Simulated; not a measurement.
# Si: energy landscapes

The task, for Si: map the energy of atom 1 (Si) over a plane and see what random moves of the atoms cost.

Computed with an electronic-structure code (DFT LDA, scalar-relativistic, plane waves, PAW, unless a step's input says otherwise).

2 further runs of the same task are left out: 2 set aside as unsound or not needed. Runs told in other sessions of the task aren't counted.

## (1) The starting structure

It takes space group P6/mmm (No. 191, hexagonal). Conventional cell: a = 2.608 Å, b = 2.608 Å, c = 2.471 Å, α = 90.00°, β = 90.00°, γ = 120.00°. Around Si (site symmetry 6/mmm) lie 8 Si at 2.47 to 2.61 Å.

Structure file:

```cif
data_structure
_symmetry_space_group_name_H-M 'P 1'
_symmetry_Int_Tables_number 1
_cell_length_a 4.9415
_cell_length_b 5.2170
_cell_length_c 5.2170
_cell_angle_alpha 120.000
_cell_angle_beta 90.000
_cell_angle_gamma 90.000
_cell_volume 116.47
loop_
_atom_site_label
_atom_site_type_symbol
_atom_site_fract_x
_atom_site_fract_y
_atom_site_fract_z
_atom_site_occupancy
Si1 Si 0.50000 0.00000 0.50000 1
Si2 Si 0.00000 0.00000 0.50000 1
Si3 Si 0.50000 0.50000 0.50000 1
Si4 Si 0.00000 0.50000 0.50000 1
Si5 Si 0.50000 0.00000 0.00000 1
Si6 Si 0.00000 0.00000 0.00000 1
Si7 Si 0.50000 0.50000 0.00000 1
Si8 Si 0.00000 0.50000 0.00000 1
```

It goes back to an entry of the Materials Project, which need not be the stable form.

It is built from the cell relaxed beforehand with the same method (14.56 Å³/atom).

## (2) The reference cell

The cell is repeated 8 times, 8 atoms in all. The reference gives a free energy of -4867.4212 eV, pressure 0.03 GPa, largest force 0.000 eV/Å and gap on the mesh none (metal). It was computed beforehand with the settings of the runs below.

## (3) The scan: an energy map of one atom

Atom 1 (Si) is moved by p along (1.000, 0.000, 0.000) and q along (0.000, 0.000, 1.000) (Å), all else fixed; its images in the other cells move with it. Points alike by symmetry are run once.

## (4) Point p = -0.600, q = -0.600

Contents of input.yaml:

```yaml
crystal:
  lattice:
    - [0.0, 0.0, -4.9415224119]
    - [5.2169828544, 1.0e-10, 0.0]
    - [-2.6084914272, -4.5180396831, 0.0]
  atoms:
    - { symbol: Si, position: [0.6214200706, -0.1150090036, 0.5] }
    - { symbol: Si, position: [0.0, 0.0, 0.5] }
    - { symbol: Si, position: [0.5, 0.5, 0.5] }
    - { symbol: Si, position: [0.0, 0.5, 0.5] }
    - { symbol: Si, position: [0.5, 0.0, 0.0] }
    - { symbol: Si, position: [0.0, 0.0, 0.0] }
    - { symbol: Si, position: [0.5, 0.5, 0.0] }
    - { symbol: Si, position: [0.0, 0.5, 0.0] }
basis:
  ecutwfc: 420
kpoints:
  mp_grid: { grid: [12, 12, 12] }
hamiltonian:
  xc: lda
scf:
  occupations: { method: gaussian, width: 0.15 }
output:
  forces: true
  stress: true
  eigenvalues: true
```

Launch:

```
$ dft run input.yaml --threads 2 --pin off --max-ram 5120MiB --backend cpu --events-out ev --progress --plain --runs-dir out
```

Log (excerpt; [...] marks lines left out):

```text
Warning: RAYON_NUM_THREADS=2 ignored (pool sized by the plan → 2); use --threads N
[...]
Pseudopotentials: kind: paw
Pseudopotential: Si, paw, valence charge 4, recommended cutoff 420 eV (normal), Si.paw
Functional definition: SPW92
[...]
Crystal: 8 atoms, lattice volume = 116.474 Å³
Basis set: ecut = 420 eV, 2279 PW (Γ)
Bands: 24, of which v1, the nominal top of the filled ones, is band 16 counted from 1 (15 counted from 0)
Symmetry: 2 space group operations
Space group: Cm (ITA 8), of the structure as read, at distance tolerance 4.9e-5 Å
k-points: 476 of 1728 (time reversal used)
[...]
SCF iter   1: F=—  HF=-4865.184913 eV  |F-HF|=—  |Δ(HF+E_count)|=         —  Δρ=5.41e-3  dr2=3.04e-2  ethr=1.77e-3  ⟨swp⟩=8.0  Hψ=70830  notcnv=0
[...]
SCF iter   6: F=-4865.173622 eV  HF=-4865.173622 eV  |F-HF|=1.92e-9  |Δ(HF+E_count)|=   4.80e-9  Δρ=2.13e-6  dr2=5.89e-9  ethr=3.13e-10  ⟨swp⟩=9.0  Hψ=54470  notcnv=0
[...]
SCF converged after 6 iterations
Free energy (F): -4865.173622 eV
[...]
E sigma→0 (E₀):  -4865.156671 eV
Entropy (-TS):   -0.033902 eV (-4.238 meV/atom)
Fermi energy:    10.147558 eV
[...]
--- Forces (eV/Å), atoms counted from 1 ---
  atom   1  Si     1.78335061     0.00000000     6.15717812
  atom   2  Si     2.20164497     0.00000000    -6.64814842
  atom   3  Si    -3.79740187    -0.00000000     1.07050417
  atom   4  Si    -0.20910440    -0.00000000    -0.35757266
  atom   5  Si     0.15143731    -0.69799667     0.16032680
  atom   6  Si    -0.14067906    -0.11518859    -0.27131305
  atom   7  Si     0.15143731     0.69799667     0.16032680
  atom   8  Si    -0.14067906     0.11518859    -0.27131305
[...]
--- Stress (GPa, compression-positive) ---
       10.889153       0.000000      -6.573851
        0.000000       2.543013      -0.000000
       -6.573850      -0.000000      16.575076
  P = ⅓ Tr σ = 10.0024 GPa (100.024 kbar)
--- Band table (eV; the first three rows and the last of 476) ---
  k-point 0: bands = ["-4.3577", "0.4798", "1.1696", "2.1009", "2.2029", "3.1990", "3.3932", "3.4818", "3.6478", "6.5103", "6.8768", "7.3210", "7.6490", "7.9041", "8.1850", "8.4453", "8.5456", "9.1008", "11.1048", "11.1768", "11.4921", "14.7683", "15.4942", "15.6075"]
[...]
```

It took 14 s on 2 threads of AMD EPYC 9R45 (Zen 5), shared host; peak memory 1.3 GiB.

## (5) p = -0.600, q = 0.000

input.yaml, as its differences from that of step 4:

```diff
@@ -6,3 +6,3 @@
   atoms:
-    - { symbol: Si, position: [0.6214200706, -0.1150090036, 0.5] }
+    - { symbol: Si, position: [0.5, -0.1150090036, 0.5] }
     - { symbol: Si, position: [0.0, 0.0, 0.5] }
```

Launch:

```
$ dft run input.yaml --threads 2 --pin off --max-ram 5120MiB --backend cpu --events-out ev --progress --plain --runs-dir out
```

Log (excerpt; [...] marks lines left out):

```text
[...]
SCF converged after 6 iterations
Free energy (F): -4866.165348 eV
[...]
E sigma→0 (E₀):  -4866.147322 eV
Entropy (-TS):   -0.036051 eV (-4.506 meV/atom)
Fermi energy:    10.122196 eV
[...]
--- Forces (eV/Å), atoms counted from 1 ---
  atom   1  Si     6.50847227     0.00000000     0.00000000
  atom   2  Si     0.16221867     0.00000000     0.00000000
  atom   3  Si    -5.96576278    -0.00000000     0.00000000
  atom   4  Si    -0.25571015    -0.00000000     0.00000000
  atom   5  Si     0.01790852    -1.06515323     0.00000000
  atom   6  Si    -0.24251382    -0.11948850     0.00000000
  atom   7  Si     0.01790852     1.06515323     0.00000000
  atom   8  Si    -0.24251382     0.11948850    -0.00000000
[...]
--- Stress (GPa, compression-positive) ---
       16.126646       0.000000       0.000000
        0.000000       5.013263       0.000000
       -0.000000       0.000000      -2.917408
  P = ⅓ Tr σ = 6.0742 GPa (60.742 kbar)
--- Band table (eV; the first three rows and the last of 301) ---
  k-point 0: bands = ["-4.2159", "0.3121", "2.0339", "2.1302", "2.6493", "2.7847", "3.2119", "3.5716", "3.8312", "6.6277", "6.7354", "7.1968", "7.7837", "7.9401", "8.0474", "8.3890", "8.4244", "8.8163", "11.3966", "11.4600", "11.7777", "14.6932", "15.4527", "15.6967"]
[...]
```

Wall time 8.7 s (2 threads of AMD EPYC 9R45 (Zen 5), shared host); peak memory 0.93 GiB.

## (6) At p = 0.000, q = -0.600

input.yaml, as its differences from that of step 5:

```diff
@@ -6,3 +6,3 @@
   atoms:
-    - { symbol: Si, position: [0.5, -0.1150090036, 0.5] }
+    - { symbol: Si, position: [0.6214200706, 0.0, 0.5] }
     - { symbol: Si, position: [0.0, 0.0, 0.5] }
```

Launch:

```
$ dft run input.yaml --threads 2 --pin off --max-ram 5120MiB --backend cpu --events-out ev --progress --plain --runs-dir out
```

Log (excerpt; [...] marks lines left out):

```text
Warning: RAYON_NUM_THREADS=2 ignored (pool sized by the plan → 2); use --threads N
[...]
[... 3 set-up lines as earlier in the session ...]
[...]
Crystal: 8 atoms, lattice volume = 116.474 Å³
Basis set: ecut = 420 eV, 2279 PW (Γ)
Bands: 24, of which v1, the nominal top of the filled ones, is band 16 counted from 1 (15 counted from 0)
Symmetry: 12 space group operations
Space group: P6mm (ITA 183), of the structure as read, at distance tolerance 4.9e-5 Å
k-points: 133 of 1728 (time reversal used)
[...]
SCF iter   1: F=—  HF=-4865.097729 eV  |F-HF|=—  |Δ(HF+E_count)|=         —  Δρ=5.46e-3  dr2=3.15e-2  ethr=1.77e-3  ⟨swp⟩=8.5  Hψ=19908  notcnv=0
[...]
SCF iter   6: F=-4865.085402 eV  HF=-4865.085402 eV  |F-HF|=4.17e-9  |Δ(HF+E_count)|=   6.82e-9  Δρ=2.13e-6  dr2=8.20e-9  ethr=3.13e-10  ⟨swp⟩=9.0  Hψ=15072  notcnv=0
[...]
SCF converged after 6 iterations
Free energy (F): -4865.085402 eV
[...]
E sigma→0 (E₀):  -4865.065299 eV
Entropy (-TS):   -0.040206 eV (-5.026 meV/atom)
Fermi energy:    10.143323 eV
[...]
--- Forces (eV/Å), atoms counted from 1 ---
  atom   1  Si     0.00000000     0.00000000    11.54361441
  atom   2  Si     0.00000000    -0.00000000   -10.65054560
  atom   3  Si     0.00000000     0.00000000     0.01593911
  atom   4  Si     0.00000000     0.00000000    -0.31363177
  atom   5  Si     0.00000000     0.00000000     0.01593911
  atom   6  Si    -0.00000000    -0.00000000    -0.31363177
  atom   7  Si     0.00000000    -0.00000000     0.01593911
  atom   8  Si     0.00000000     0.00000000    -0.31363177
[...]
--- Stress (GPa, compression-positive) ---
       -0.704625       0.000000       0.000000
        0.000000      -0.704625       0.000000
        0.000000       0.000000      25.451023
  P = ⅓ Tr σ = 8.0139 GPa (80.139 kbar)
--- Band table (eV; the first three rows and the last of 133) ---
[... band rows left out ...]
[...]
```

Run time: 4 s. Hardware: 2 threads of AMD EPYC 9R45 (Zen 5), shared host; peak memory 0.6 GiB.

## (7) At p = -0.600, q = -0.300

input.yaml, as its differences from that of step 6:

```diff
@@ -6,3 +6,3 @@
   atoms:
-    - { symbol: Si, position: [0.6214200706, 0.0, 0.5] }
+    - { symbol: Si, position: [0.5607100353, -0.1150090036, 0.5] }
     - { symbol: Si, position: [0.0, 0.0, 0.5] }
@@ -26 +26,5 @@
   eigenvalues: true
+  write_density: true
+  write_potential: true
+  elf: true
+  volumetric_format: npy
```

Launch:

```
$ dft run input.yaml --threads 2 --pin off --max-ram 5120MiB --backend cpu --events-out ev --progress --plain --runs-dir out
```

Log (excerpt; [...] marks lines left out):

```text
[...]
SCF converged after 6 iterations
Free energy (F): -4866.082483 eV
[...]
E sigma→0 (E₀):  -4866.065618 eV
Entropy (-TS):   -0.033730 eV (-4.216 meV/atom)
Fermi energy:    10.134348 eV
[...]
--- Forces (eV/Å), atoms counted from 1 ---
  atom   1  Si     5.38194819     0.00000000     0.94823077
  atom   2  Si     0.50138719     0.00000000    -1.48860972
  atom   3  Si    -5.34589127    -0.00000000     0.76617719
  atom   4  Si    -0.24081742    -0.00000000    -0.20475674
  atom   5  Si     0.06383815    -0.95710720     0.14557220
  atom   6  Si    -0.21214750    -0.11474078    -0.15609446
  atom   7  Si     0.06383815     0.95710720     0.14557220
  atom   8  Si    -0.21214750     0.11474078    -0.15609446
[...]
--- Stress (GPa, compression-positive) ---
       14.396547       0.000000      -2.225203
        0.000000       4.138679      -0.000000
       -2.225203      -0.000000       1.701815
  P = ⅓ Tr σ = 6.7457 GPa (67.457 kbar)
--- Band table (eV; the first three rows and the last of 476) ---
  k-point 0: bands = ["-4.2484", "0.3612", "1.8134", "2.1266", "2.3400", "3.1267", "3.2113", "3.5536", "3.7867", "6.5857", "6.7799", "7.2280", "7.7339", "7.9323", "8.1015", "8.4073", "8.4552", "8.8807", "11.3212", "11.4127", "11.6710", "14.7183", "15.4735", "15.6818"]
[...]
```

It took 19 s on 2 threads of AMD EPYC 9R45 (Zen 5), shared host; peak memory 1.3 GiB.

Axes a, b and c in the maps are those of this run's conventional cell (a, b, c = 5.217, 9.036, 4.942 Å).

Density in a lattice plane of the grid's cell (edges 5.22 and 9.04 Å, at 0.000 of the third edge), which holds Si.

Values in e/Å³, 12 rows by 6 columns:
```
0.39 0.33 0.33 0.39 0.33 0.34
0.28 0.39 0.41 0.29 0.40 0.41
0.33 0.24 0.25 0.34 0.24 0.24
0.28 0.39 0.41 0.29 0.40 0.41
0.39 0.33 0.33 0.39 0.33 0.34
0.04 0.40 0.40 0.04 0.40 0.40
0.39 0.33 0.34 0.39 0.33 0.33
0.29 0.40 0.41 0.28 0.39 0.41
0.34 0.24 0.24 0.33 0.24 0.25
0.29 0.40 0.41 0.28 0.39 0.41
0.39 0.33 0.34 0.39 0.33 0.33
0.04 0.40 0.40 0.04 0.40 0.40
```
Columns run along the first of these edges and rows up along the second, over one cell in 6 and 12 even steps from the bottom left corner. Atoms in the plane (fractional): Si at (0.25, 0.75), Si at (0.75, 0.25), Si at (0.25, 0.25), Si at (0.75, 0.75), Si at (0.00, 0.00), Si at (0.50, 0.50), Si at (1.00, 0.50), Si at (0.50, 0.00).

ELF in the same plane.

Ten even steps from ' ' (0.31) to '@' (0.76):
```
  --%%####%%--  --%%####%%--
%%%%##****%%@@%%%%%%####%%%%
++**%%%%@@@@%%****%%@@@@@@##
++##++..::##@@##%%**::::**##
**##::..::==@@%%@@--::::::%%
++##++..::##@@##%%**::::**##
++**%%%%@@@@%%****%%@@@@@@##
%%%%##****%%@@%%%%%%####%%%%
  --%%####%%--  --%%####%%--
**  ##%%%%**  ##  ##%%%%**  
  --%%####%%--  --%%####%%--
%%%%%%####%%%%%%%%##****%%@@
****%%@@@@@@##++**%%%%@@@@%%
##%%**::::**##++##++..::##@@
%%@@--::::::%%**##::..::==@@
##%%**::::**##++##++..::##@@
****%%@@@@@@##++**%%%%@@@@%%
%%%%%%####%%%%%%%%##****%%@@
  --%%####%%--  --%%####%%--
##  ##%%%%**  **  ##%%%%**  
```
Columns run along the first of these edges and rows up along the second, over one cell in 14 and 20 even steps from the bottom left corner. Atoms in the plane (fractional): Si at (0.25, 0.75), Si at (0.75, 0.25), Si at (0.25, 0.25), Si at (0.75, 0.75), Si at (0.00, 0.00), Si at (0.50, 0.50), Si at (1.00, 0.50), Si at (0.50, 0.00).

Both are smooth fields of the valence electrons: close to the nuclei they are not physical.

Maxima of ELF outside the ion cores: 0.93 on the Si–Si line, 1.1 Å from Si.

## (8) p = -0.300, q = -0.600

input.yaml, as its differences from that of step 7:

```diff
@@ -6,3 +6,3 @@
   atoms:
-    - { symbol: Si, position: [0.5607100353, -0.1150090036, 0.5] }
+    - { symbol: Si, position: [0.6214200706, -0.0575045018, 0.5] }
     - { symbol: Si, position: [0.0, 0.0, 0.5] }
@@ -26,5 +26 @@
   eigenvalues: true
-  write_density: true
-  write_potential: true
-  elf: true
-  volumetric_format: npy
```

Launch:

```
$ dft run input.yaml --threads 2 --pin off --max-ram 5120MiB --backend cpu --events-out ev --progress --plain --runs-dir out
```

Log (excerpt; [...] marks lines left out):

```text
[...]
SCF converged after 6 iterations
Free energy (F): -4865.222926 eV
[...]
E sigma→0 (E₀):  -4865.204680 eV
Entropy (-TS):   -0.036493 eV (-4.562 meV/atom)
Fermi energy:    10.147268 eV
[...]
--- Forces (eV/Å), atoms counted from 1 ---
  atom   1  Si    -0.65963268    -0.00000000    10.12943489
  atom   2  Si     1.61757401     0.00000000    -9.48528294
  atom   3  Si    -0.82865277    -0.00000000     0.16697864
  atom   4  Si    -0.12402691    -0.00000000    -0.31675247
  atom   5  Si     0.08460970    -0.34824350     0.05121002
  atom   6  Si    -0.08723740    -0.03766799    -0.29840408
  atom   7  Si     0.08460970     0.34824350     0.05121002
  atom   8  Si    -0.08723740     0.03766799    -0.29840408
[...]
--- Stress (GPa, compression-positive) ---
        1.850938       0.000000      -3.148153
        0.000000       0.270835      -0.000000
       -3.148153      -0.000000      22.657098
  P = ⅓ Tr σ = 8.2596 GPa (82.596 kbar)
--- Band table (eV; the first three rows and the last of 476) ---
  k-point 0: bands = ["-4.2307", "0.7342", "1.2782", "2.3600", "2.3612", "3.2585", "3.2934", "3.3254", "3.5151", "7.0212", "7.0752", "7.3539", "7.8698", "7.9478", "8.2214", "8.3196", "8.4130", "8.5107", "11.0328", "11.0661", "11.5258", "15.1475", "15.4387", "15.4713"]
[...]
```

Wall time 13 s (2 threads of AMD EPYC 9R45 (Zen 5), shared host); peak memory 1.3 GiB.

## (9) Point p = -0.300, q = 0.000

input.yaml, as its differences from that of step 8:

```diff
@@ -6,3 +6,3 @@
   atoms:
-    - { symbol: Si, position: [0.6214200706, -0.0575045018, 0.5] }
+    - { symbol: Si, position: [0.5, -0.0575045018, 0.5] }
     - { symbol: Si, position: [0.0, 0.0, 0.5] }
```

Launch:

```
$ dft run input.yaml --threads 2 --pin off --max-ram 5120MiB --backend cpu --events-out ev --progress --plain --runs-dir out
```

Log (excerpt; [...] marks lines left out):

```text
Warning: RAYON_NUM_THREADS=2 ignored (pool sized by the plan → 2); use --threads N
[...]
[... 3 set-up lines as earlier in the session ...]
[...]
Crystal: 8 atoms, lattice volume = 116.474 Å³
Basis set: ecut = 420 eV, 2279 PW (Γ)
Bands: 24, of which v1, the nominal top of the filled ones, is band 16 counted from 1 (15 counted from 0)
Symmetry: 4 space group operations
Space group: Amm2 (ITA 38), of the structure as read, at distance tolerance 4.9e-5 Å
k-points: 301 of 1728 (time reversal used)
[...]
SCF iter   1: F=—  HF=-4867.242971 eV  |F-HF|=—  |Δ(HF+E_count)|=         —  Δρ=5.17e-3  dr2=2.85e-2  ethr=1.77e-3  ⟨swp⟩=9.1  Hψ=45660  notcnv=0
[...]
SCF iter   6: F=-4867.230953 eV  HF=-4867.230953 eV  |F-HF|=4.18e-10  |Δ(HF+E_count)|=   2.57e-9  Δρ=9.20e-7  dr2=9.64e-10  ethr=2.04e-10  ⟨swp⟩=6.9  Hψ=32464  notcnv=0
[...]
SCF converged after 6 iterations
Free energy (F): -4867.230953 eV
[...]
E sigma→0 (E₀):  -4867.212855 eV
Entropy (-TS):   -0.036196 eV (-4.524 meV/atom)
Fermi energy:    10.158186 eV
[...]
--- Forces (eV/Å), atoms counted from 1 ---
  atom   1  Si     1.53173760     0.00000000     0.00000000
  atom   2  Si     0.18629488     0.00000000     0.00000000
  atom   3  Si    -1.29175970    -0.00000000     0.00000000
  atom   4  Si    -0.17929560    -0.00000000     0.00000000
  atom   5  Si     0.01173593    -0.50496450     0.00000000
  atom   6  Si    -0.13522337    -0.03689852     0.00000000
  atom   7  Si     0.01173593     0.50496450     0.00000000
  atom   8  Si    -0.13522337     0.03689852    -0.00000000
[...]
--- Stress (GPa, compression-positive) ---
        3.851280       0.000000       0.000000
        0.000000       2.153119       0.000000
        0.000000       0.000000      -1.968435
  P = ⅓ Tr σ = 1.3453 GPa (13.453 kbar)
--- Band table (eV; the first three rows and the last of 301) ---
[... band rows left out ...]
[...]
```

Run time: 8.8 s. Hardware: 2 threads of AMD EPYC 9R45 (Zen 5), shared host; peak memory 0.93 GiB.

## (10) Point p = 0.000, q = -0.300

input.yaml, as its differences from that of step 9:

```diff
@@ -6,3 +6,3 @@
   atoms:
-    - { symbol: Si, position: [0.5, -0.0575045018, 0.5] }
+    - { symbol: Si, position: [0.5607100353, 0.0, 0.5] }
     - { symbol: Si, position: [0.0, 0.0, 0.5] }
```

Launch:

```
$ dft run input.yaml --threads 2 --pin off --max-ram 5120MiB --backend cpu --events-out ev --progress --plain --runs-dir out
```

Log (excerpt; [...] marks lines left out):

```text
[...]
SCF converged after 6 iterations
Free energy (F): -4867.046117 eV
[...]
E sigma→0 (E₀):  -4867.028190 eV
Entropy (-TS):   -0.035854 eV (-4.482 meV/atom)
Fermi energy:    10.172623 eV
[...]
--- Forces (eV/Å), atoms counted from 1 ---
  atom   1  Si     0.00000000     0.00000000     2.99516200
  atom   2  Si     0.00000000     0.00000000    -2.51899406
  atom   3  Si     0.00000000     0.00000000     0.02499480
  atom   4  Si     0.00000000     0.00000000    -0.18372099
  atom   5  Si    -0.00000000     0.00000000     0.02499480
  atom   6  Si     0.00000000     0.00000000    -0.18372099
  atom   7  Si     0.00000000    -0.00000000     0.02499480
  atom   8  Si     0.00000000     0.00000000    -0.18372099
[...]
--- Stress (GPa, compression-positive) ---
        0.322863      -0.000000       0.000000
        0.000000       0.322863       0.000000
        0.000000      -0.000000       4.458430
  P = ⅓ Tr σ = 1.7014 GPa (17.014 kbar)
--- Band table (eV; the first three rows and the last of 133) ---
  k-point 0: bands = ["-4.0644", "0.8356", "1.9925", "2.5276", "2.5276", "3.2555", "3.2936", "3.2936", "3.3202", "7.1363", "7.2159", "7.2159", "7.9902", "8.0220", "8.0220", "8.2209", "8.2209", "8.2712", "11.4421", "11.4421", "11.6012", "15.3456", "15.3814", "15.3814"]
[...]
```

Run time: 3.9 s. Hardware: 2 threads of AMD EPYC 9R45 (Zen 5), shared host; peak memory 0.6 GiB.

## (11) p = -0.300, q = -0.300

input.yaml, as its differences from that of step 10:

```diff
@@ -6,3 +6,3 @@
   atoms:
-    - { symbol: Si, position: [0.5607100353, 0.0, 0.5] }
+    - { symbol: Si, position: [0.5607100353, -0.0575045018, 0.5] }
     - { symbol: Si, position: [0.0, 0.0, 0.5] }
```

Launch:

```
$ dft run input.yaml --threads 2 --pin off --max-ram 5120MiB --backend cpu --events-out ev --progress --plain --runs-dir out
```

Log (excerpt; [...] marks lines left out):

```text
Warning: RAYON_NUM_THREADS=2 ignored (pool sized by the plan → 2); use --threads N
[...]
[... 3 set-up lines as earlier in the session ...]
[...]
Crystal: 8 atoms, lattice volume = 116.474 Å³
Basis set: ecut = 420 eV, 2279 PW (Γ)
Bands: 24, of which v1, the nominal top of the filled ones, is band 16 counted from 1 (15 counted from 0)
[... 2 set-up lines as earlier in the session ...]
k-points: 476 of 1728 (time reversal used)
[...]
SCF iter   1: F=—  HF=-4866.932473 eV  |F-HF|=—  |Δ(HF+E_count)|=         —  Δρ=5.27e-3  dr2=3.02e-2  ethr=1.77e-3  ⟨swp⟩=8.5  Hψ=71359  notcnv=0
[...]
SCF iter   6: F=-4866.920375 eV  HF=-4866.920375 eV  |F-HF|=7.79e-10  |Δ(HF+E_count)|=   5.48e-9  Δρ=1.02e-6  dr2=1.53e-9  ethr=2.95e-10  ⟨swp⟩=7.0  Hψ=54427  notcnv=0
[...]
SCF converged after 6 iterations
Free energy (F): -4866.920375 eV
[...]
E sigma→0 (E₀):  -4866.902457 eV
Entropy (-TS):   -0.035835 eV (-4.479 meV/atom)
Fermi energy:    10.166355 eV
[...]
--- Forces (eV/Å), atoms counted from 1 ---
  atom   1  Si     1.07890275     0.00000000     2.51568338
  atom   2  Si     0.42925821     0.00000000    -2.22909909
  atom   3  Si    -1.17158595    -0.00000000     0.13765506
  atom   4  Si    -0.16713968    -0.00000000    -0.19306633
  atom   5  Si     0.03750192    -0.46525085     0.06040882
  atom   6  Si    -0.12221765    -0.03621110    -0.17599816
  atom   7  Si     0.03750192     0.46525085     0.06040882
  atom   8  Si    -0.12221765     0.03621110    -0.17599816
[...]
--- Stress (GPa, compression-positive) ---
        3.242994       0.000000      -0.519069
        0.000000       1.477405      -0.000000
       -0.519068      -0.000000       3.586277
  P = ⅓ Tr σ = 2.7689 GPa (27.689 kbar)
--- Band table (eV; the first three rows and the last of 476) ---
[... band rows left out ...]
[...]
```

It took 14 s on 2 threads of AMD EPYC 9R45 (Zen 5), shared host; peak memory 1.3 GiB.

## (12) Results of the scan

Energy above the undisturbed cell in eV/cell; points alike by symmetry are filled in, and a dash was not computed:

| p \ q | -0.600 | -0.300 | 0.000 | 0.300 | 0.600 |
| --- | --- | --- | --- | --- | --- |
| -0.600 | 2.248 | 1.339 | 1.256 | 1.339 | 2.248 |
| -0.300 | 2.198 | 0.501 | 0.190 | 0.501 | 2.198 |
| 0.000 | 2.336 | 0.375 | 0.000 | 0.375 | 2.336 |
| 0.300 | 2.198 | 0.501 | 0.190 | 0.501 | 2.198 |
| 0.600 | 2.248 | 1.339 | 1.256 | 1.339 | 2.248 |

Pressure in GPa:

```csv
p \ q,-0.600,-0.300,0.000,0.300,0.600
-0.600,10.0,6.7,6.1,6.7,10.0
-0.300,8.3,2.8,1.3,2.8,8.3
0.000,8.0,1.7,0.0,1.7,8.0
0.300,8.3,2.8,1.3,2.8,8.3
0.600,10.0,6.7,6.1,6.7,10.0
```

## (13) The scan: random displacements

All atoms are moved at random with no net shift, in some cells together with a random strain.

(Continued in part 2 of 2.)
